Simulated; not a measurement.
# CH3Cl on Ta (111), part 2 of 4

The task, for Ta: adsorb CH3Cl from several starts and take the binding apart.

DFT PBE+D3(BJ), scalar-relativistic, plane waves, PAW. Earlier steps stand in the parts before.

## 3. CH3Cl, flat, over a hollow (nearest Ta) site

File input.yaml:

```yaml
crystal:
  lattice:
    - [5.9136804077, 0.0, 0.0]
    - [-2.9568402038, 5.1213974629, 0.0]
    - [0.0, 0.0, 24.5445998336]
  atoms:
    - { symbol: Ta, position: [0.3333333333, 0.1666666667, 0.3259372755] }
    - { symbol: Ta, position: [0.3333333333, 0.6666666667, 0.3259372755] }
    - { symbol: Ta, position: [0.8333333333, 0.1666666667, 0.3259372755] }
    - { symbol: Ta, position: [0.8333333333, 0.6666666667, 0.3259372755] }
    - { symbol: Ta, position: [0.6666666667, 0.3333333333, 0.4252447577] }
    - { symbol: Ta, position: [0.6666666667, 0.8333333333, 0.4252447577] }
    - { symbol: Ta, position: [0.1666666667, 0.3333333333, 0.4252447577] }
    - { symbol: Ta, position: [0.1666666667, 0.8333333333, 0.4252447577] }
    - { symbol: Ta, position: [0.0, 0.5, 0.5245443149] }
    - { symbol: Ta, position: [0.0, 0.0, 0.5245443149] }
    - { symbol: Ta, position: [0.5, 0.5, 0.5245443149] }
    - { symbol: Ta, position: [0.5, 0.0, 0.5245443149] }
    - { symbol: C, position: [0.248847951, 0.3812704404, 0.6486286357] }
    - { symbol: Cl, position: [0.5349073848, 0.6946717383, 0.6486286357] }
    - { symbol: H, position: [0.2989887766, 0.2328697084, 0.6622854075] }
    - { symbol: H, position: [0.102425685, 0.3820969529, 0.6767610968] }
    - { symbol: H, position: [0.1666666667, 0.3333333333, 0.606843477] }
basis:
  ecutwfc: 420
kpoints:
  mp_grid: { grid: [4, 4, 1] }
hamiltonian:
  xc: pbe
  dispersion: d3bj
scf:
  occupations: { method: gaussian, width: 0.1 }
output:
  forces: true
  eigenvalues: true
  write_density: true
  write_potential: true
  elf: true
  volumetric_format: npy
relax:
  adjacent_minimum: "off"
  f_tol: 0.04
  max_steps: 100
  constraints: [{ sites: [0, 1, 2, 3] }]
efield:
  axis: 3
  dipole_correction: true
  ramp_width: 0.04
```

The run is started by

```bash
> dft run input.yaml --threads 4 --pin off --max-ram 10240MiB --backend cpu --events-out ev --progress --plain --runs-dir out
```

Standard output:

```text
Warning: RAYON_NUM_THREADS=4 ignored (pool sized by the plan → 4); use --threads N
Engine: dft, x86_64-unknown-linux-gnu
Pseudopotentials: kind: paw
Pseudopotential: Ta, paw, valence charge 13, recommended cutoff 420 eV (normal), Ta.paw
Pseudopotential: C, paw, valence charge 4, recommended cutoff 420 eV (normal), C.paw
Pseudopotential: Cl, paw, valence charge 7, recommended cutoff 420 eV (normal), Cl.paw
Pseudopotential: H, paw, valence charge 1, recommended cutoff 420 eV (normal), H.paw
Functional definition: PBE
  parameter kappa = 0.804
  parameter beta = 0.06672455060314922
  exchange = pbe_x(kappa = kappa, mu = beta*pi^2/3)
  correlation = pbe_c(beta = beta)
Crystal: 17 atoms, lattice volume = 743.365 Å³
Basis set: ecut = 420 eV, 14519 PW (Γ), exchange–correlation on 80×80×360 points (8 copies of the dense FFT grid, shifted against one another)
Bands: 102, of which v1, the nominal top of the filled ones, is band 85 counted from 1 (84 counted from 0)
Symmetry: 1 space group operations
Space group: P1 (ITA 1), of the structure as read, at distance tolerance 9.1e-5 Å
k-points: 10 of 16 (time reversal used)
Non-local potential: Ta, projectors of the file, l = 0: 3, l = 1: 2, l = 2: 2, l = 3: 1
Non-local potential: C, projectors of the file, l = 0: 2, l = 1: 2, l = 2: 1
Non-local potential: Cl, projectors of the file, l = 0: 2, l = 1: 2, l = 2: 2
Non-local potential: H, projectors of the file, l = 0: 2, l = 1: 1
PAW form: soft (Blöchl's): semilocal exchange-correlation on the pseudo side does not see the compensation charge
PAW one-centre angular grid: Ta, 590 points (default); XC on 64 Gauss nodes
PAW one-centre angular grid: C, 110 points (default); XC on 64 Gauss nodes
PAW one-centre angular grid: Cl, 110 points (default); XC on 64 Gauss nodes
PAW one-centre angular grid: H, 110 points (default); XC on 64 Gauss nodes
Initial density: superposition of atomic densities (neutral atoms: chi_scale 0, normalization atom), corrected by the library's trained network
Initial wavefunctions: pseudopotential atomic-orbital guess
Functional: x = pbe(κ = 0.804, μ = 0.2195149727645171), c = pbe(β = 0.06672455060314922)
SCF iter   1: F=—  HF=-120560.169750 eV  |F-HF|=—  |Δ(HF+E_count)|=         —  Δρ=4.14e-3  dr2=1.80e0  ethr=1.77e-3  p=0.105 e·Å  D=2.56e-2 V/Å  ΔV_dip=-0.63 eV  dr2_dipole=7.57e-1  V_vac-E_F(+/−)=4.08/4.71 eV  ⟨swp⟩=9.2  Hψ=4495  notcnv=0
efield: sawtooth ramp at fractional position 0.9813 (placed from the atoms, in the widest stretch of the axis that holds none; the zero of the levels goes with the place), width 0.0400; the density the first Hamiltonian is built on has a dipole p = 0.105 e·Å; the dipole correction subtracts the counter field D = 2.56e-2 V/Å, which shifts the + side's vacuum level by -0.63 eV against the − side's; the planar-averaged density in the ramp window peaks in size at 2.4e-5 e/Å³
preconditioner: auto → LDOS  [metal: Δε(μ)=0.042 eV  Ē_g=4.092 eV  σ=0.100 eV  W_gap=0.22  n_scr=100 (ndim 8)  ℏωp=11.6 eV  f_vac=0.558  D(μ)=11.09/eV (n_scr^D=66)  β→1.0]
SCF iter   2: F=—  HF=-120560.154453 eV  |F-HF|=—  |Δ(HF+E_count)|=   1.53e-2  Δρ=3.09e-3  dr2=1.34e0  ethr=1.06e-3  p=0.209 e·Å  D=5.08e-2 V/Å  ΔV_dip=-1.25 eV  dr2_dipole=3.77e-1  V_vac-E_F(+/−)=3.47/4.71 eV  ⟨swp⟩=2.4  Hψ=1211  notcnv=0  defer=25
SCF iter   3: F=—  HF=-120560.126263 eV  |F-HF|=—  |Δ(HF+E_count)|=   2.82e-2  Δρ=7.06e-4  dr2=1.95e-2  ethr=7.87e-4  p=0.193 e·Å  D=4.70e-2 V/Å  ΔV_dip=-1.15 eV  dr2_dipole=4.37e-3  V_vac-E_F(+/−)=3.56/4.71 eV  ⟨swp⟩=1.2  Hψ=981  notcnv=0  defer=27
SCF iter   4: F=—  HF=-120560.123393 eV  |F-HF|=—  |Δ(HF+E_count)|=   2.87e-3  Δρ=3.89e-4  dr2=6.02e-3  ethr=1.15e-5  p=0.207 e·Å  D=5.03e-2 V/Å  ΔV_dip=-1.24 eV  dr2_dipole=1.64e-5  V_vac-E_F(+/−)=3.47/4.70 eV  ⟨swp⟩=2.7  Hψ=1498  notcnv=0  defer=19
SCF iter   5: F=—  HF=-120560.122994 eV  |F-HF|=—  |Δ(HF+E_count)|=   3.99e-4  Δρ=1.26e-4  dr2=5.74e-4  ethr=3.54e-6  p=0.206 e·Å  D=5.02e-2 V/Å  ΔV_dip=-1.23 eV  dr2_dipole=7.95e-5  V_vac-E_F(+/−)=3.46/4.69 eV  ⟨swp⟩=2.0  Hψ=1341  notcnv=0  defer=19
SCF iter   6: F=—  HF=-120560.123005 eV  |F-HF|=—  |Δ(HF+E_count)|=   1.17e-5  Δρ=5.58e-5  dr2=8.50e-5  ethr=3.37e-7  p=0.205 e·Å  D=4.99e-2 V/Å  ΔV_dip=-1.22 eV  dr2_dipole=1.10e-6  V_vac-E_F(+/−)=3.46/4.69 eV  ⟨swp⟩=2.0  Hψ=1331  notcnv=0  defer=19
SCF iter   7: F=-120560.123004 eV  HF=-120560.123005 eV  |F-HF|=7.93e-7  |Δ(HF+E_count)|=   5.91e-7  Δρ=1.70e-5  dr2=5.03e-6  ethr=2.35e-8  p=0.205 e·Å  D=4.99e-2 V/Å  ΔV_dip=-1.22 eV  dr2_dipole=1.81e-7  V_vac-E_F(+/−)=3.46/4.68 eV  ⟨swp⟩=26.8  Hψ=11588  notcnv=0
SCF 1 converged in 7 iterations: F = -120560.123004 eV  dr2 = 5.03e-6
relax step   1: F+E_penalty+E_count = -120560.12300394 eV  Δ(F+E_penalty+E_count) = +0.000e0 eV  max|allowed force component| = 1.398e0 eV/Å  Δτ_max = 0.0000 Å  (7 SCF iters, dr2 threshold 4.00e-5 eV, accepted)
[... from here on, the SCF cycles and remarks between the steps are left out ...]
relax step   2: F+E_penalty+E_count = -120560.22947555 eV  Δ(F+E_penalty+E_count) = -1.065e-1 eV  max|allowed force component| = 5.044e-1 eV/Å  Δτ_max = 0.1910 Å  (6 SCF iters, dr2 threshold 1.00e-4 eV, accepted)
relax step   3: F+E_penalty+E_count = -120560.35599170 eV  Δ(F+E_penalty+E_count) = -1.265e-1 eV  max|allowed force component| = 3.406e-1 eV/Å  Δτ_max = 0.1933 Å  (6 SCF iters, dr2 threshold 1.59e-5 eV, accepted)
relax step   4: F+E_penalty+E_count = -120560.46712546 eV  Δ(F+E_penalty+E_count) = -1.111e-1 eV  max|allowed force component| = 3.265e-1 eV/Å  Δτ_max = 0.1953 Å  (7 SCF iters, dr2 threshold 1.51e-5 eV, accepted)
relax step   5: F+E_penalty+E_count = -120560.60815006 eV  Δ(F+E_penalty+E_count) = -1.410e-1 eV  max|allowed force component| = 3.648e-1 eV/Å  Δτ_max = 0.1921 Å  (6 SCF iters, dr2 threshold 4.86e-5 eV, accepted)
relax step   6: F+E_penalty+E_count = -120560.74579381 eV  Δ(F+E_penalty+E_count) = -1.376e-1 eV  max|allowed force component| = 4.299e-1 eV/Å  Δτ_max = 0.1923 Å  (6 SCF iters, dr2 threshold 1.00e-4 eV, accepted)
relax step   7: F+E_penalty+E_count = -120560.90654497 eV  Δ(F+E_penalty+E_count) = -1.608e-1 eV  max|allowed force component| = 5.856e-1 eV/Å  Δτ_max = 0.2000 Å  (5 SCF iters, dr2 threshold 1.00e-4 eV, accepted)
relax step   8: F+E_penalty+E_count = -120561.27446109 eV  Δ(F+E_penalty+E_count) = -3.679e-1 eV  max|allowed force component| = 6.220e-1 eV/Å  Δτ_max = 0.1966 Å  (6 SCF iters, dr2 threshold 1.00e-4 eV, accepted)
relax step   9: F+E_penalty+E_count = -120561.62669025 eV  Δ(F+E_penalty+E_count) = -3.522e-1 eV  max|allowed force component| = 4.679e-1 eV/Å  Δτ_max = 0.1905 Å  (5 SCF iters, dr2 threshold 1.00e-4 eV, accepted)
relax step  10: F+E_penalty+E_count = -120561.84350682 eV  Δ(F+E_penalty+E_count) = -2.168e-1 eV  max|allowed force component| = 5.590e-1 eV/Å  Δτ_max = 0.1951 Å  (6 SCF iters, dr2 threshold 1.00e-4 eV, accepted)
relax step  11: F+E_penalty+E_count = -120562.05405287 eV  Δ(F+E_penalty+E_count) = -2.105e-1 eV  max|allowed force component| = 7.625e-1 eV/Å  Δτ_max = 0.1983 Å  (5 SCF iters, dr2 threshold 1.00e-4 eV, accepted)
relax step  12: F+E_penalty+E_count = -120562.24798569 eV  Δ(F+E_penalty+E_count) = -1.939e-1 eV  max|allowed force component| = 4.798e-1 eV/Å  Δτ_max = 0.2000 Å  (5 SCF iters, dr2 threshold 1.00e-4 eV, accepted)
relax step  13: F+E_penalty+E_count = -120562.32644646 eV  Δ(F+E_penalty+E_count) = -7.846e-2 eV  max|allowed force component| = 3.175e-1 eV/Å  Δτ_max = 0.1954 Å  (5 SCF iters, dr2 threshold 9.12e-5 eV, accepted)
relax step  14: F+E_penalty+E_count = -120562.33799760 eV  Δ(F+E_penalty+E_count) = -1.155e-2 eV  max|allowed force component| = 2.838e-1 eV/Å  Δτ_max = 0.0887 Å  (5 SCF iters, dr2 threshold 3.99e-5 eV, accepted)
relax step  15: F+E_penalty+E_count = -120562.34828115 eV  Δ(F+E_penalty+E_count) = -1.028e-2 eV  max|allowed force component| = 2.732e-1 eV/Å  Δτ_max = 0.1570 Å  (5 SCF iters, dr2 threshold 3.53e-5 eV, accepted)
relax step  16: F+E_penalty+E_count = -120562.35836318 eV  Δ(F+E_penalty+E_count) = -1.008e-2 eV  max|allowed force component| = 4.858e-2 eV/Å  Δτ_max = 0.1341 Å  (5 SCF iters, dr2 threshold 5.96e-5 eV, accepted)
relax step  17: F+E_penalty+E_count = -120562.35836461 eV  Δ(F+E_penalty+E_count) = -1.424e-6 eV  max|allowed force component| = 4.887e-2 eV/Å  Δτ_max = 0.0000 Å  (4 SCF iters, accepted)
relax step  18: F+E_penalty+E_count = -120562.35981363 eV  Δ(F+E_penalty+E_count) = -1.449e-3 eV  max|allowed force component| = 2.964e-2 eV/Å  Δτ_max = 0.0784 Å  (10 SCF iters, accepted)
relax step  19: F+E_penalty+E_count = -120562.36167430 eV  Δ(F+E_penalty+E_count) = -1.861e-3 eV  max|allowed force component| = 1.376e-1 eV/Å  Δτ_max = 0.1729 Å  (7 SCF iters, accepted)
relax step  20: F+E_penalty+E_count = -120562.36275220 eV  Δ(F+E_penalty+E_count) = -1.078e-3 eV  max|allowed force component| = 4.411e-2 eV/Å  Δτ_max = 0.0301 Å  (4 SCF iters, dr2 threshold 6.96e-6 eV, accepted)
relax step  21: F+E_penalty+E_count = -120562.36305823 eV  Δ(F+E_penalty+E_count) = -3.060e-4 eV  max|allowed force component| = 5.840e-3 eV/Å  Δτ_max = 0.0277 Å  (6 SCF iters, accepted)
relax step  22: F+E_penalty+E_count = -120562.36324673 eV  Δ(F+E_penalty+E_count) = -1.885e-4 eV  max|allowed force component| = 8.877e-3 eV/Å  Δτ_max = 0.0552 Å  (6 SCF iters, accepted)
WARN: The output density's exchange-correlation potential varies sharply where the density is thin. Do not read a vacuum level from v_tot or v_xc, or from such a field of the output density. On a cell that repeats whose density bears no net charge and no dipole along the vacuum's axis use v_es (v_loc + v_h of the components); under efield.dipole_correction with no amplitude use v_es + v_field, which holds any external_charges[].barrier, or the levels of the report's work_function block, which leave it out; under a non-zero efield.amplitude the vacuum is tilted and has no level; on a cell that repeats and bears such a dipole with no correction it is tilted too, and efield.dipole_correction with no amplitude gives each side of its ramp a level where efield: is served; in a cell that repeats whose density bears a net charge (total_charge, or a fill off its count) it is curved and has none; of a slab under crystal.periodic whose density bears no net charge use v_es, which has a level on each side, short of where the two are joined; of another it falls or rises all the way out and has none; of a slab beside external_charges read slab_vacuum_level instead, which it has where they leave it neutral. The grid or the basis barely resolves most such structure, and the values can differ between equally converged runs; as a rule a tighter scf.convergence.dr2_threshold does not remove it. Where the density itself ripples (under the LDA too) a higher basis.ecutwfc lessens it. The files hold the spikes' plane waves up to the density's cutoff. Files: v_tot_of_output_density and the like, and their columns of v_z.tsv (output.write_potential); v_xc_of_output_density and the like, and their columns of v_comp_z.tsv (output.write_potential_components). Measured: with its Gaussian average of σ = 0.25 Å subtracted twice, the exchange-correlation potential is over 0.1 eV at 668 of the grid points where the equally averaged density (valence and model cores) is under 1e-3 e/Å³, and 0.491 eV at the most among them, at an averaged density of 9.6e-4 e/Å³. The input density's (outcome.potential() and, of a run that writes arrays, v_tot and v_xc) is over 0.1 eV, so measured, at 670 points of its own thin density, 0.492 eV at the most. See output.write_potential in the manual, Limitations
SCF converged after 6 iterations
Free energy (F): -120562.363247 eV
Harris-Foulkes:  -120562.363247 eV  (|F-HF|=3.44e-8)
Internal energy: -120562.286664 eV  (E = F + TS)
E sigma→0 (E₀):  -120562.324955 eV
Entropy (-TS):   -0.076583 eV (-4.505 meV/atom)
Fermi energy:    3.485946 eV
Dipole field:    D = 0.074878 V/Å  (p = 0.307608 e·Å, saw-weighted, corrected)
Work function:   Φ+ = 2.8845 eV   Φ− = 4.7224 eV
Levels:          The Fermi level and band energies are counted from a zero that moves with the ramp; work functions are not
--- Per-component energies (eV) ---
  E_band       = -3738.125375
  E_kinetic    = 4659.876147
  E_local      = -162729.476579  (includes V_loc(G=0)·N_el)
  E_nonlocal   = 239.397181
  E_hartree    = 79037.492671
  E_xc         = -2789.316074
  E_vxc        = -2645.640272  (∫ρ·V_xc dr)
  E_paw        = -101516.546455  (= ΣΔE_a)
  E_vpaw       = -1355.964738  (= ΣTr[D̂ρ^β])
  E_aug_tail   = -0.002203  (compensation charges beyond the density's cutoff)
  E_efield     = 0.011517  (sawtooth field / dipole correction)
  E_vefield    = 18.693617  (∫n·V_field dr)
  E_ewald      = 62541.847595
  E_disp       = -5.570465  (pairwise vdW)
  E_smearing   = -0.076583  (= −TS)
  E_closure    = 0.000000  (closes the sum)
  Σ components = -120562.363247   (vs F -120562.363247, Δ=0.00e0)
--- Forces (eV/Å), atoms counted from 1 ---
  atom   1  Ta     0.01328515     0.01582009    -0.03033385
  atom   2  Ta     0.01753289     0.04469304     0.02704621
  atom   3  Ta    -0.01651771    -0.02063013    -0.01848969
  atom   4  Ta    -0.01703754    -0.03752153     0.02138041
  atom   5  Ta    -0.00137728     0.00622006     0.00291647
  atom   6  Ta    -0.00050886    -0.00184645    -0.00184587
  atom   7  Ta    -0.00118284     0.00226250    -0.00024651
  atom   8  Ta     0.00071210    -0.00420277    -0.00100041
  atom   9  Ta    -0.00086238     0.00066074    -0.00249112
  atom  10  Ta    -0.00202625    -0.00234358    -0.00672057
  atom  11  Ta     0.00100481    -0.00379885     0.00327545
  atom  12  Ta     0.00350021    -0.00129176     0.00177354
  atom  13  C      0.00887707     0.00326908     0.00550899
  atom  14  Cl     0.00062856     0.00247328     0.00738625
  atom  15  H     -0.00160192    -0.00223631    -0.00361530
  atom  16  H     -0.00100047     0.00243140    -0.00381551
  atom  17  H     -0.00353953    -0.00401872    -0.00077884
  max |Σ_I F_I| component: 1.14e-4 eV/Å
--- Band table (eV; the first three rows and the last of 10) ---
  k-point 0: bands = ["-64.2272", "-64.1620", "-64.1098", "-64.0959", "-64.0917", "-64.0916", "-64.0701", "-64.0307", "-63.8885", "-63.8384", "-63.8237", "-63.8158", "-31.1674", "-31.1624", "-31.1433", "-31.1365", "-31.0852", "-31.0678", "-31.0607", "-31.0392", "-30.9417", "-30.9412", "-30.8596", "-30.8287", "-30.8094", "-30.7145", "-30.5580", "-30.5495", "-30.4556", "-30.4545", "-30.4441", "-30.4410", "-30.3947", "-30.3864", "-30.3759", "-30.2749", "-30.2485", "-30.1892", "-30.1796", "-30.1669", "-30.1572", "-30.1556", "-30.1412", "-30.1392", "-30.1278", "-30.1237", "-29.9849", "-29.9467", "-14.8936", "-10.1186", "-4.4948", "-4.1115", "-4.0256", "-3.8102", "-2.4164", "-1.5365", "-1.2893", "-0.9589", "-0.6714", "-0.6507", "-0.6154", "-0.4535", "-0.3881", "-0.3549", "0.0027", "0.0275", "0.1188", "0.5462", "0.5560", "1.3285", "1.5401", "1.6987", "1.7121", "1.9178", "2.4543", "2.4576", "2.6609", "2.9040", "3.1294", "3.3884", "3.9661", "4.0766", "4.1527", "4.2158", "4.3156", "4.3321", "4.4001", "4.4103", "4.4326", "4.6133", "4.6778", "4.8984", "5.0056", "5.0831", "5.1149", "5.2133", "5.3164", "5.3820", "5.7167", "5.9704", "6.0819", "6.2937"]
[... 3 lines left out ...]
--- Relaxed structure (22 steps of the walk, 22 accepted, 0 SCFs on fresh bases) ---
  F+E_penalty+E_count = -120562.36324673 eV   max|allowed force component| = 8.877e-3 eV/Å
  atoms:
    - { symbol: Ta, position: [0.33333333330000003, 0.1666666667, 0.3259372755] }
    - { symbol: Ta, position: [0.3333333333, 0.6666666667, 0.3259372755] }
    - { symbol: Ta, position: [0.8333333333000001, 0.1666666667, 0.3259372755] }
    - { symbol: Ta, position: [0.8333333333, 0.6666666667, 0.3259372755] }
    - { symbol: Ta, position: [0.5834663938892232, 0.4162066694546341, 0.42266238920150295] }
    - { symbol: Ta, position: [0.5831047414375365, 0.9172604298739376, 0.4228119900448649] }
    - { symbol: Ta, position: [0.08476781942024264, 0.41723789718341286, 0.42277886574106177] }
    - { symbol: Ta, position: [0.08178542664300548, 0.916368730142932, 0.4228082099491463] }
    - { symbol: Ta, position: [0.0831302452745935, 0.666585644674153, 0.5191579608596485] }
    - { symbol: Ta, position: [0.0828063748093166, 0.1667103067654322, 0.51932129786556] }
    - { symbol: Ta, position: [0.5834788980510477, 0.666785963396017, 0.523628322556849] }
    - { symbol: Ta, position: [0.5833196415060707, 0.16696520450714425, 0.5189291720026826] }
    - { symbol: C, position: [0.3257247350959588, 0.39844828666769433, 0.662246481007261] }
    - { symbol: Cl, position: [0.6001419922573503, 0.690390740448491, 0.6335807137841025] }
    - { symbol: H, position: [0.34099659484240985, 0.23214260351185265, 0.6472561359624871] }
    - { symbol: H, position: [0.34078856692397186, 0.416709039633808, 0.7066634719308581] }
    - { symbol: H, position: [0.14853388171246887, 0.39057282267579896, 0.6465034124056935] }
```

Run time: 15 min. Hardware: 4 threads of Intel Xeon at 2.50GHz (Skylake/Cascade Lake), shared host; peak memory 2 GiB.

Step by step:

```csv
step,E - E(step 1) (eV/cell),largest force component (eV/Å)
1,0.0000,1.3976
2,-0.1065,0.5044
3,-0.2330,0.3406
4,-0.3441,0.3265
5,-0.4851,0.3648
6,-0.6228,0.4299
7,-0.7835,0.5856
8,-1.1515,0.6220
9,-1.5037,0.4679
10,-1.7205,0.5590
11,-1.9310,0.7625
12,-2.1250,0.4798
13,-2.2034,0.3175
14,-2.2150,0.2838
15,-2.2253,0.2732
16,-2.2354,0.0486
17,-2.2354,0.0489
18,-2.2368,0.0296
19,-2.2387,0.1376
20,-2.2397,0.0441
21,-2.2401,0.0058
22,-2.2402,0.0089
```

Step 1 is the start.

From the log: work function 2.88 eV (top face), 4.72 eV (bottom face); dipole along +c 0.308 e·Å per cell.

Density in a lattice plane of the grid's cell (edges 5.91 and 24.54 Å, at 0.398 of the third edge), which holds Ta and C and H.

Values in e/Å³, 12 rows by 6 columns:
```
0.00 0.00 0.00 0.00 0.00 0.00
0.00 0.00 0.00 0.00 0.00 0.00
0.00 0.01 0.02 0.01 0.00 0.00
0.03 0.81 1.82 0.23 0.01 0.00
0.06 0.06 0.06 0.07 0.06 0.05
0.28 0.32 0.23 0.27 0.32 0.24
4.22 3.64 0.27 4.26 3.62 0.26
0.34 0.28 0.28 0.34 0.28 0.29
0.03 0.03 0.03 0.03 0.03 0.03
0.00 0.00 0.00 0.00 0.00 0.00
0.00 0.00 0.00 0.00 0.00 0.00
0.00 0.00 0.00 0.00 0.00 0.00
```
Columns run along the first of these edges and rows up along the second, over one cell in 6 and 12 even steps from the bottom left corner. Atoms in the plane (fractional): Ta at (0.58, 0.42), Ta at (0.08, 0.42), C at (0.33, 0.66), H at (0.34, 0.71), H at (0.15, 0.65).

ELF in the same plane.

Ten even steps from ' ' (0.00) to '@' (1.00):
```
            
            
            
            
  ==@@==    
  ==@@==    
##@@::--    
..        ::
==--====--==
==----==----
++==--++==--
**++--**++--
--++--==++--
--====--====
------------
            
            
            
            
            
```
Columns run along the first of these edges and rows up along the second, over one cell in 6 and 20 even steps from the bottom left corner. Atoms in the plane (fractional): Ta at (0.58, 0.42), Ta at (0.08, 0.42), C at (0.33, 0.66), H at (0.34, 0.71), H at (0.15, 0.65).

Both are smooth fields of the valence electrons: close to the nuclei they are not physical.

Maxima of ELF outside the ion cores: 1.00 at H; 0.93 beside Cl, off the lines to its neighbours, 0.8 Å from Cl; 0.85 on the C–Cl line, 0.9 Å from C.

(Continued in part 3 of 4.)
